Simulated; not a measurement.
# Mn3Sn: a series of runs, part 2 of 3

Runs on Mn3Sn, each read by itself: gap and moments.

DFT at more than one level, as each input shows.

**3. Level of theory: DFT LDA, scalar-relativistic, plane waves, PAW, at the base's geometry**

input.yaml

```yaml
crystal:
  lattice:
    - [5.5797357678, 0.0, 0.0]
    - [-2.7898678839, 4.8321929213, 0.0]
    - [0.0, 0.0, 4.4679424311]
  atoms:
    - { symbol: Mn, position: [0.839410647, 0.678821294, 0.25], spin: 3.24 }
    - { symbol: Mn, position: [0.160589353, 0.839410647, 0.75], spin: 3.24 }
    - { symbol: Mn, position: [0.321178706, 0.160589353, 0.25], spin: 3.24 }
    - { symbol: Mn, position: [0.160589353, 0.321178706, 0.75], spin: 3.24 }
    - { symbol: Mn, position: [0.839410647, 0.160589353, 0.25], spin: 3.24 }
    - { symbol: Mn, position: [0.678821294, 0.839410647, 0.75], spin: 3.24 }
    - { symbol: Sn, position: [0.3333333333, 0.6666666667, 0.25], spin: -0.14 }
    - { symbol: Sn, position: [0.6666666667, 0.3333333333, 0.75], spin: -0.14 }
basis:
  ecutwfc: 420
kpoints:
  mp_grid: { grid: [6, 6, 8] }
  band_path:
    path:
      - [[0.0, 0.0, 0.0], [0.5, 0.0, 0.0], [0.33333333, 0.33333333, 0.0], [0.0, 0.0, 0.0], [0.0, 0.0, 0.5], [0.5, 0.0, 0.5], [0.33333333, 0.33333333, 0.5], [0.0, 0.0, 0.5]]
      - [[0.5, 0.0, 0.5], [0.5, 0.0, 0.0]]
      - [[0.33333333, 0.33333333, 0.5], [0.33333333, 0.33333333, 0.0]]
    npoints: 14
hamiltonian:
  xc: lda
scf:
  occupations: { method: gaussian, width: 0.1 }
  n_extra_bands: 20
output:
  forces: true
  stress: true
  eigenvalues: true
  populations: true
  dos: { projected: true, de: 0.02, nscf_kmesh: { grid: [9, 9, 12] } }
  bader: true
  write_density: true
  write_potential: true
  elf: true
  volumetric_format: npy
magnetization:
  spin_polarized: true
```

The run is started by

```sh
dft run input.yaml --threads 2 --pin off --max-ram 5120MiB --backend cpu --events-out ev --progress --plain --runs-dir out
```

Standard output:

```text
Warning: the band count 79 (scf.n_extra_bands) hosts the net moment |M| = 19.1600 μB (N_el = 118) but caps the reachable moment at 2·n_bands − N_el = 40.0000 μB, below the 83 bands that the automatic rule leaves for it — a moment growing past the seed, or the majority channel's smearing tail, pins there with fewer empty majority states than that count leaves; raise or omit scf.n_extra_bands unless the cap is intended
Warning: RAYON_NUM_THREADS=2 ignored (pool sized by the plan → 2); use --threads N
scf.n_extra_bands = 20 over 59 filled bands (N_el = 118.0): the run solves 79 bands
Engine: dft, aarch64-unknown-linux-gnu
Pseudopotentials: kind: paw
Pseudopotential: Mn, paw, valence charge 15, recommended cutoff 420 eV (normal), Mn.paw
Pseudopotential: Sn, paw, valence charge 14, recommended cutoff 420 eV (normal), Sn.paw
Functional definition: SPW92
  exchange = slater_x
  correlation = pw_c
Crystal: 8 atoms, lattice volume = 120.466 Å³
Basis set: ecut = 420 eV, 2343 PW (Γ)
Bands: 79, of which v1, the nominal top of the filled ones, is band 59 counted from 1 (58 counted from 0)
Symmetry: 24 space group operations
Space group: P63/mmc (ITA 194), of the structure as read, at distance tolerance 4.9e-5 Å
Magnetic group: BNS 194.263 (UNI 1493), of the structure as read, at distance tolerance 4.9e-5 Å
k-points: 35 of 288
Non-local potential: Mn, projectors of the file, l = 0: 3, l = 1: 2, l = 2: 3, l = 3: 1
Non-local potential: Sn, projectors of the file, l = 0: 2, l = 1: 2, l = 2: 2, l = 3: 2
PAW form: soft (Blöchl's): semilocal exchange-correlation on the pseudo side does not see the compensation charge
PAW frozen core: Mn, regenerated for the run's functional, and the local potential with it (the file was generated under x = pbe(κ = 0.804, μ = 0.2195149727645171), c = pbe(β = 0.06672455060314922))
PAW frozen core: Sn, regenerated for the run's functional, and the local potential with it (the file was generated under x = pbe(κ = 0.804, μ = 0.2195149727645171), c = pbe(β = 0.06672455060314922))
PAW one-centre angular grid: Mn, 590 points (default); XC on 64 Gauss nodes
PAW one-centre angular grid: Sn, 590 points (default); XC on 64 Gauss nodes
Initial density: superposition of atomic densities (chi_scale 0.1, normalization cell)
Starting moments: Σ|m| = 19.72 μB on 8 of 8 sites
Initial wavefunctions: pseudopotential atomic-orbital guess
Functional: x = slater, c = lda
SCF iter   1: F=—  HF=-34802.278888 eV  |F-HF|=—  |Δ(HF+E_count)|=         —  Δρ=1.16e-1 (↑1.16e-1 ↓6.97e-2)  dr2=4.72e0  dr2_m=9.05e0  M=11.563 μB ∫|m|=11.989 μB  β_m=0.30  ethr=3.10e-3  ⟨swp⟩=5.9  Hψ=19298  notcnv=0  defer=24
Mixer restart at iter 1: flushing history
preconditioner: auto → Kerker (q_TF=auto, 2.719 Å⁻¹)  [metal: Δε(μ)=0.009 eV  Ē_g=10.464 eV  σ=0.100 eV  W_gap=0.05  n_scr=44 (ndim 8)  ℏωp=28.3 eV  f_vac=0.000  D(μ)=10.70/eV (n_scr^D=136)]
spin=Collinear: Kerker preconditioning applied to the charge; magnetization (m = ρ↑ − ρ↓) channel mixes plain (no charge-response kernel on spin).
SCF iter   2: F=—  HF=-34800.279690 eV  |F-HF|=—  |Δ(HF+E_count)|=    2.00e0  Δρ=4.12e-2 (↑4.12e-2 ↓3.96e-2)  dr2=1.73e0  dr2_m=1.65e0  M=13.272 μB ∫|m|=13.744 μB  β_m=0.40  ethr=3.10e-3  ⟨swp⟩=2.4  Hψ=8211  notcnv=0  defer=452
SCF iter   3: F=—  HF=-34802.325825 eV  |F-HF|=—  |Δ(HF+E_count)|=    2.05e0  Δρ=1.82e-2 (↑9.59e-3 ↓1.82e-2)  dr2=1.09e0  dr2_m=1.43e-1  M=13.817 μB ∫|m|=14.334 μB  β_m=0.68  ethr=1.47e-3  ⟨swp⟩=2.0  Hψ=6449  notcnv=0  defer=452
SCF iter   4: F=—  HF=-34803.509940 eV  |F-HF|=—  |Δ(HF+E_count)|=    1.18e0  Δρ=9.25e-3 (↑9.25e-3 ↓3.09e-3)  dr2=2.51e-1  dr2_m=2.65e-2  M=14.008 μB ∫|m|=14.563 μB  β_m=0.81  ethr=9.21e-4  ⟨swp⟩=3.0  Hψ=9269  notcnv=0  defer=383
SCF iter   5: F=—  HF=-34803.424232 eV  |F-HF|=—  |Δ(HF+E_count)|=   8.57e-2  Δρ=1.04e-2 (↑1.04e-2 ↓3.10e-3)  dr2=5.24e-2  dr2_m=4.65e-2  M=13.412 μB ∫|m|=13.952 μB  β_m=0.91  ethr=2.13e-4  ⟨swp⟩=2.0  Hψ=8283  notcnv=0  defer=381
SCF iter   6: F=—  HF=-34803.450476 eV  |F-HF|=—  |Δ(HF+E_count)|=   2.62e-2  Δρ=7.11e-3 (↑7.11e-3 ↓1.74e-3)  dr2=3.35e-2  dr2_m=1.93e-2  M=13.419 μB ∫|m|=13.952 μB  β_m=0.95  ethr=4.44e-5  ⟨swp⟩=1.6  Hψ=7027  notcnv=0  defer=375
SCF iter   7: F=—  HF=-34803.445339 eV  |F-HF|=—  |Δ(HF+E_count)|=   5.14e-3  Δρ=6.09e-4 (↑6.09e-4 ↓5.19e-4)  dr2=6.34e-5  dr2_m=3.24e-4  M=13.619 μB ∫|m|=14.155 μB  β_m=0.97  ethr=2.84e-5  ⟨swp⟩=2.0  Hψ=7983  notcnv=0  defer=378
SCF iter   8: F=—  HF=-34803.445382 eV  |F-HF|=—  |Δ(HF+E_count)|=   4.26e-5  Δρ=3.88e-4 (↑3.88e-4 ↓3.41e-4)  dr2=1.03e-5  dr2_m=1.44e-4  M=13.645 μB ∫|m|=14.183 μB  β_m=0.94  ethr=5.37e-8  ⟨swp⟩=2.0  Hψ=9325  notcnv=0  defer=378
SCF iter   9: F=—  HF=-34803.445371 eV  |F-HF|=—  |Δ(HF+E_count)|=   1.11e-5  Δρ=3.53e-4 (↑3.53e-4 ↓1.51e-4)  dr2=5.26e-5  dr2_m=6.69e-5  M=13.662 μB ∫|m|=14.200 μB  β_m=0.97  ethr=8.75e-9  ⟨swp⟩=2.1  Hψ=9143  notcnv=0  defer=378
[... 3 lines left out ...]
SCF 1 converged in 12 iterations: F = -34803.445356 eV  dr2 = 3.47e-10
Initial density: read from a saved state, or passed on in memory by an earlier SCF of this step, an earlier step, the calling program or the single point that the run made first
Starting moments: Σ|m| = 19.72 μB on 8 of 8 sites; this step starts from the density that it was given
Initial wavefunctions: those read from a saved state, or passed on in memory by an earlier step or the calling program
[... 1 line left out ...]
SCF iter   1: F=—  HF=-34803.445356 eV  |F-HF|=—  |Δ(HF+E_count)|=         —  Δρ=4.08e-7 (↑3.06e-7 ↓4.08e-7)  dr2=3.47e-10  dr2_m=8.42e-12  M=13.655 μB ∫|m|=14.193 μB  ethr=1.00e-12  ⟨swp⟩=1.0  Hψ=23130  notcnv=0
preconditioner: auto → Kerker (q_TF=auto, 2.719 Å⁻¹)  [metal: Δε(μ)=0.018 eV  Ē_g=10.734 eV  σ=0.100 eV  W_gap=0.10  n_scr=44 (ndim 8)  ℏωp=28.3 eV  f_vac=0.000  D(μ)=12.12/eV (n_scr^D=150)]
spin=Collinear: Kerker preconditioning applied to the charge; magnetization (m = ρ↑ − ρ↓) channel mixes plain (no charge-response kernel on spin).
SCF iter   2: F=—  HF=-34803.766411 eV  |F-HF|=—  |Δ(HF+E_count)|=   3.21e-1  Δρ=4.06e-2 (↑4.06e-2 ↓6.95e-3)  dr2=1.87e0  dr2_m=3.88e-1  M=16.164 μB ∫|m|=16.769 μB  ethr=8.47e-7  ⟨swp⟩=1.3  Hψ=27468  notcnv=0
SCF iter   3: F=—  HF=-34803.440176 eV  |F-HF|=—  |Δ(HF+E_count)|=   3.26e-1  Δρ=9.23e-3 (↑9.23e-3 ↓1.61e-3)  dr2=9.09e-2  dr2_m=2.72e-2  M=16.273 μB ∫|m|=16.878 μB  ethr=1.05e-6  ⟨swp⟩=2.0  Hψ=18733  notcnv=0
SCF iter   4: F=—  HF=-34803.433531 eV  |F-HF|=—  |Δ(HF+E_count)|=   6.64e-3  Δρ=2.47e-3 (↑2.47e-3 ↓7.48e-4)  dr2=5.67e-3  dr2_m=2.66e-3  M=15.698 μB ∫|m|=16.288 μB  ethr=8.47e-7  ⟨swp⟩=1.3  Hψ=17270  notcnv=0
SCF iter   5: F=—  HF=-34803.445363 eV  |F-HF|=—  |Δ(HF+E_count)|=   1.18e-2  Δρ=2.38e-4 (↑1.24e-4 ↓2.38e-4)  dr2=1.21e-4  dr2_m=2.08e-5  M=13.697 μB ∫|m|=14.238 μB  ethr=8.47e-7  ⟨swp⟩=1.5  Hψ=16562  notcnv=0
an SCF towards Hund's moment on open shells that bore less, with the run's symmetry operations kept, reached no lower state that the run goes on to. This is no proof of a minimum
iter 1 solved again at ethr=2.08e-12 eV; its pass at ethr=8.47e-7 eV (dr2=2.45e-9 eV) is discarded
SCF iter   1: F=—  HF=-34803.445356 eV  |F-HF|=—  |Δ(HF+E_count)|=         —  Δρ=4.09e-7 (↑3.06e-7 ↓4.09e-7)  dr2=3.47e-10  dr2_m=8.42e-12  M=13.655 μB ∫|m|=14.193 μB  ethr=2.08e-12  ⟨swp⟩=1.3  Hψ=58074  notcnv=0
spin=Collinear: Kerker preconditioning applied to the charge; magnetization (m = ρ↑ − ρ↓) channel mixes plain (no charge-response kernel on spin).
SCF iter   2: F=—  HF=-34803.691762 eV  |F-HF|=—  |Δ(HF+E_count)|=   2.46e-1  Δρ=3.42e-2 (↑3.42e-2 ↓6.66e-3)  dr2=1.43e0  dr2_m=2.57e-1  M=15.849 μB ∫|m|=16.439 μB  ethr=8.47e-7  ⟨swp⟩=1.4  Hψ=27161  notcnv=0
SCF iter   3: F=—  HF=-34803.428909 eV  |F-HF|=—  |Δ(HF+E_count)|=   2.63e-1  Δρ=5.30e-3 (↑5.30e-3 ↓1.60e-3)  dr2=1.96e-2  dr2_m=1.22e-2  M=16.309 μB ∫|m|=16.915 μB  ethr=8.47e-7  ⟨swp⟩=1.9  Hψ=18512  notcnv=0
SCF iter   4: F=—  HF=-34803.438012 eV  |F-HF|=—  |Δ(HF+E_count)|=   9.10e-3  Δρ=1.36e-3 (↑1.36e-3 ↓1.14e-3)  dr2=1.91e-4  dr2_m=1.66e-3  M=14.821 μB ∫|m|=15.391 μB  ethr=8.47e-7  ⟨swp⟩=1.4  Hψ=15293  notcnv=0
WARN: an SCF from ferrimagnetic starting moments (3.24, -3.24, 3.24, 3.24, -3.24, 3.24, -0.14, -0.14 Bohr magnetons, atom by atom) was not made, by what the run has read of turns of its moments that order reads lower: the deck asks for what bars it, or types moments that do (magnetization.spin_polarized, in the input reference, names some of the keys), or the run goes by scf.lower_state_search: light, the default, which as a rule tries one only behind a close that has lost an order of both signs, or on which an open d or half-filled 4f shell of a PAW file has lost a moment that was set nearer to Hund's than to what is left; or, under a Hubbard U, one that names an f shell that the input leaves bare beside given moments, or a larger moment for a shell of low spin that is given one. standard, with a start from the atoms, tries one behind each close (in a relaxation, ahead of its steps or at their end). To set out from that order, type those moments (crystal.atoms[].spin; where shells were raised to Hund's moment, beside crystal.symmetry.detect: false) under scf.lower_state_search: light. The bands of the close that named these starting moments, or of the one ahead of a search that led to it (under cold or Methfessel-Paxton smearing those of the Gaussian ahead of it) read a cost of -1213.02 meV for the turn to them, carried on from a small turn (-1213.02 by the pairs of d shells alone)
NSCF: frozen V_eff on 129 k-points
NSCF: frozen V_eff on 84 k-points
SCF converged after 12 iterations
Magnetization: 13.6554 μB (65.8277 up, 52.1723 down)
Absolute magnetization: 14.1995 μB (∫|ρ↑−ρ↓|, with the PAW one-centre terms)
Spin contamination: 0.1785 ħ² per cell (⟨S²⟩ above its minimum at these occupations)
Per-site moments (μB) at R_I (Å): [(2.2475571852593155, 1.108857119114442), (2.247557185259316, 1.1088571191144418), (2.2475571852593133, 1.108857119114442), (2.2475571852593137, 1.108857119114442), (2.247557185259317, 1.108857119114442), (2.2475571852593137, 1.1088571191144418), (-0.08273242800341801, 1.1504046712660825), (-0.08273242800341811, 1.1504046712660825)]
Free energy (F): -34803.445356 eV
Harris-Foulkes:  -34803.445356 eV  (|F-HF|=2.55e-10)
Internal energy: -34803.384780 eV  (E = F + TS)
E sigma→0 (E₀):  -34803.415068 eV
Entropy (-TS):   -0.060577 eV (-7.572 meV/atom)
Fermi energy:    15.346004 eV
--- Per-component energies (eV) ---
  E_band       = -1366.602097
  E_kinetic    = 2210.603634
  E_local      = -12435.945128  (includes V_loc(G=0)·N_el)
  E_nonlocal   = 1431.005703
  E_hartree    = 5510.951945
  E_xc         = -1432.461148
  E_vxc        = -1065.780905  (∫ρ·V_xc dr)
  E_paw        = -15459.313768  (= ΣΔE_a)
  E_vpaw       = -2528.388289  (= ΣTr[D̂ρ^β])
  E_aug_tail   = -0.000063  (compensation charges beyond the density's cutoff)
  E_ewald      = -14631.379468
  E_core_change = 3.153515  (= ΣΔE_core)
  E_smearing   = -0.060577  (= −TS)
  E_closure    = 0.000000  (closes the sum)
  Σ components = -34803.445356   (vs F -34803.445356, Δ=0.00e0)
--- Forces (eV/Å), atoms counted from 1 ---
  atom   1  Mn    -0.00000000     0.72478193    -0.00000000
  atom   2  Mn    -0.62767956     0.36239097    -0.00000000
  atom   3  Mn    -0.62767956    -0.36239097     0.00000000
  atom   4  Mn    -0.00000000    -0.72478193     0.00000000
  atom   5  Mn     0.62767956    -0.36239097     0.00000000
  atom   6  Mn     0.62767956     0.36239097    -0.00000000
  atom   7  Sn    -0.00000000    -0.00000000     0.00000000
  atom   8  Sn     0.00000000     0.00000000    -0.00000000
  max |Σ_I F_I| component: 1.08e-16 eV/Å
--- Stress (GPa, compression-positive) ---
      -19.711215       0.000000       0.000000
       -0.000000     -19.711215       0.000000
        0.000000       0.000000     -20.793504
  P = ⅓ Tr σ = -20.0720 GPa (-200.720 kbar)
--- Band table (eV; the first three rows and the last of 70) ---
  k-point 0 ↑: bands = ["-63.9117", "-63.8836", "-63.8836", "-63.8786", "-63.8673", "-63.8673", "-33.0942", "-33.0942", "-33.0912", "-33.0813", "-33.0704", "-33.0704", "-33.0396", "-33.0359", "-33.0195", "-33.0195", "-32.9711", "-32.9194", "-32.9194", "-32.8982", "-32.8982", "-32.8910", "-32.8910", "-32.8859", "-5.6162", "-5.6137", "-5.6137", "-5.6058", "-5.6058", "-5.6048", "-5.6048", "-5.5941", "-5.5674", "-5.5674", "4.8974", "7.8308", "11.4049", "11.5275", "11.5275", "11.6120", "11.6120", "11.7861", "12.0853", "12.4695", "12.4695", "12.8390", "12.8390", "13.0264", "13.2674", "13.4363", "13.5471", "13.6832", "13.6832", "13.8335", "13.8335", "14.3864", "14.3864", "14.5377", "14.5377", "14.7020", "14.7020", "14.7641", "14.7641", "15.0530", "15.5005", "15.5102", "15.6468", "15.6468", "16.1516", "16.1516", "16.7360", "16.7360", "18.0517", "19.4044", "21.0514", "21.0514", "21.2891", "22.0935", "22.0935"]
  k-point 1 ↑: bands = ["-63.9104", "-63.8829", "-63.8829", "-63.8799", "-63.8679", "-63.8679", "-33.1003", "-33.1003", "-33.0883", "-33.0808", "-33.0752", "-33.0752", "-33.0370", "-33.0328", "-33.0087", "-33.0087", "-32.9737", "-32.9191", "-32.9191", "-32.8981", "-32.8981", "-32.8926", "-32.8913", "-32.8913", "-5.6146", "-5.6146", "-5.6139", "-5.6138", "-5.6138", "-5.5961", "-5.5961", "-5.5934", "-5.5680", "-5.5680", "5.0111", "7.7702", "11.3908", "11.5577", "11.5595", "11.5595", "11.7036", "11.7036", "11.9346", "12.5126", "12.5126", "12.8169", "12.8169", "12.9657", "13.3325", "13.6103", "13.6214", "13.7664", "13.7664", "13.7811", "13.7811", "14.3715", "14.3715", "14.4520", "14.4520", "14.7298", "14.7298", "14.7496", "14.7496", "14.9523", "15.4967", "15.4997", "15.5509", "15.6416", "16.0609", "16.0609", "16.6788", "16.6788", "18.6111", "18.6348", "20.7488", "20.7488", "21.5137", "21.5137", "21.7843"]
  k-point 2 ↑: bands = ["-63.9068", "-63.8834", "-63.8812", "-63.8812", "-63.8697", "-63.8697", "-33.1098", "-33.1098", "-33.0870", "-33.0870", "-33.0823", "-33.0796", "-33.0296", "-33.0216", "-32.9854", "-32.9854", "-32.9812", "-32.9202", "-32.9202", "-32.9114", "-32.8977", "-32.8977", "-32.8923", "-32.8923", "-5.6201", "-5.6201", "-5.6170", "-5.6170", "-5.6079", "-5.5921", "-5.5877", "-5.5877", "-5.5698", "-5.5698", "5.3429", "7.5511", "11.0139", "11.1324", "11.6577", "11.6577", "11.9344", "11.9344", "12.0424", "12.6332", "12.6332", "12.7715", "12.7715", "12.9591", "13.2332", "13.6441", "13.6441", "13.7952", "13.9351", "13.9351", "14.2152", "14.3140", "14.3140", "14.3478", "14.3478", "14.6254", "14.6951", "14.6951", "14.7587", "14.7587", "15.2528", "15.4469", "15.5276", "15.6266", "15.8415", "15.8415", "16.4786", "16.4786", "17.7906", "19.2990", "20.2239", "20.2239", "20.6724", "20.6724", "21.4613"]
  k-point 34 ↓: bands = ["-61.5235", "-61.5235", "-61.5143", "-61.5143", "-61.5082", "-61.5082", "-30.7952", "-30.7952", "-30.7858", "-30.7858", "-30.7671", "-30.7671", "-30.6947", "-30.6947", "-30.6656", "-30.6656", "-30.6611", "-30.6611", "-30.6474", "-30.6474", "-30.6335", "-30.6335", "-30.6137", "-30.6137", "-5.6289", "-5.6289", "-5.6200", "-5.6200", "-5.6145", "-5.6145", "-5.6056", "-5.6056", "-5.6035", "-5.6035", "7.3776", "7.3776", "10.2175", "10.2175", "11.2817", "11.2817", "13.4364", "13.4364", "13.5581", "13.5581", "14.3137", "14.3137", "14.5295", "14.5295", "14.7971", "14.7971", "15.2293", "15.2293", "15.5724", "15.5724", "15.6603", "15.6603", "16.3843", "16.3843", "16.4993", "16.4993", "16.7735", "16.7735", "16.9618", "16.9618", "17.0524", "17.0524", "17.3106", "17.3106", "17.4104", "17.4104", "19.2184", "19.2184", "20.4727", "20.4727", "20.7959", "20.7959", "24.3282", "24.3282", "24.8934"]
--- Löwdin populations: 8 sites ---
  site symbol       q [e]    m [muB]
     0     Mn     14.6364     2.3606
     1     Mn     14.6364     2.3606
     2     Mn     14.6364     2.3606
     3     Mn     14.6364     2.3606
     4     Mn     14.6364     2.3606
     5     Mn     14.6364     2.3606
     6     Sn     14.6040    -0.2411
     7     Sn     14.6040    -0.2411
  spilling = 0.008251 (of n_electrons = 118.000000)
--- Bader charges: 8 sites ---
  site symbol  charge [e]  shift [e]    m [muB]
     0     Mn      0.0562     0.0000     2.3102
     1     Mn      0.0562     0.0000     2.3102
     2     Mn      0.0562     0.0000     2.3102
     3     Mn      0.0562     0.0000     2.3102
     4     Mn      0.0562     0.0000     2.3102
     5     Mn      0.0562     0.0000     2.3102
     6     Sn     -0.1685     0.0000    -0.1028
     7     Sn     -0.1685     0.0000    -0.1028
  estimated error of the sums over rays = 4.8e-4 e
```

Caution: the run may have ended on a state that is not the lowest.

Run time: 7.2 min. Hardware: 2 threads of Arm Neoverse V1, shared host; peak memory 2.1 GiB.

Density in a lattice plane of the grid's cell (edges 5.58 and 5.58 Å, at 0.250 of the third edge), which holds Mn and Sn.

Ten even steps from ' ' (0.19 e/Å³) to '@' (24.73 e/Å³):
```
                                                
                                                
                                                
                                          ....  
              ..::::::..              ..==++==..
            ..--++==::..            ..++@@%%==..
            ::++++==..              --##@@**::  
          ..::----..              ..--====::    
            ......                  ....        
                                                
                                                
                                                
                                                
                                                
              ..----::                  ::----..
            ::++%%**--              ..==####==..
          ..==@@@@++::              --##@@##--  
          ::==**==::              ..--**++--..  
          ..::::..                  ..::..      
                                                
```
Columns run along the first of these edges and rows up along the second, over one cell in 24 and 20 even steps from the bottom left corner. Atoms in the plane (fractional): Mn at (0.84, 0.68), Mn at (0.32, 0.16), Mn at (0.84, 0.16), Sn at (0.33, 0.67).

ELF in the same plane.

Values, 12 rows by 12 columns:
```
0.22 0.32 0.25 0.24 0.31 0.33 0.33 0.33 0.24 0.25 0.30 0.23
0.21 0.25 0.41 0.36 0.29 0.27 0.30 0.36 0.41 0.25 0.23 0.31
0.28 0.24 0.36 0.27 0.05 0.05 0.27 0.36 0.24 0.28 0.72 0.72
0.17 0.31 0.29 0.05 0.00 0.06 0.30 0.32 0.18 0.66 0.88 0.65
0.22 0.33 0.27 0.05 0.06 0.26 0.33 0.23 0.24 0.61 0.60 0.26
0.34 0.33 0.30 0.27 0.30 0.33 0.34 0.24 0.17 0.21 0.17 0.24
0.22 0.33 0.36 0.36 0.32 0.23 0.24 0.34 0.29 0.28 0.32 0.25
0.17 0.24 0.41 0.24 0.18 0.24 0.17 0.29 0.41 0.28 0.19 0.24
0.28 0.25 0.25 0.28 0.66 0.61 0.21 0.28 0.28 0.21 0.61 0.66
0.21 0.30 0.23 0.72 0.88 0.60 0.17 0.32 0.19 0.61 0.88 0.71
0.22 0.23 0.31 0.72 0.65 0.26 0.24 0.25 0.24 0.66 0.71 0.32
0.37 0.22 0.21 0.28 0.17 0.22 0.34 0.22 0.17 0.28 0.21 0.22
```
Columns run along the first of these edges and rows up along the second, over one cell in 12 and 12 even steps from the bottom left corner. Atoms in the plane (fractional): Mn at (0.84, 0.68), Mn at (0.32, 0.16), Mn at (0.84, 0.16), Sn at (0.33, 0.67).

Both are smooth fields of the valence electrons: close to the nuclei they are not physical.

Spin density (up less down) in a lattice plane of the grid's cell (edges 5.58 and 5.58 Å, at 0.250 of the third edge), which holds Mn and Sn.

Ten even steps from '0' (-0.02 e/Å³) to '9' (4.08 e/Å³):
```
000000000000000000000000
000000000000000000000000
000000000000000000000000
000000000000000000000110
000000000000000000013431
000000000000000000258841
000000000000000001378621
000000000000000001243100
000000000000000000110000
000000000000000000000000
000000000000000000000000
000000000000000000000000
000000000000000000000000
000000001100000000000011
000000013320000000002331
000000158620000000137741
000001499510000000279730
000001465200000001365310
000001121000000001221000
000000000000000000000000
```
Columns run along the first of these edges and rows up along the second, over one cell in 24 and 20 even steps from the bottom left corner. Atoms in the plane (fractional): Mn at (0.84, 0.68), Mn at (0.32, 0.16), Mn at (0.84, 0.16), Sn at (0.33, 0.67).

Outside the cores ELF peaks at 0.46 between the atoms, 1.5 Å from Sn.

(Part 2 of 3 ends here.)
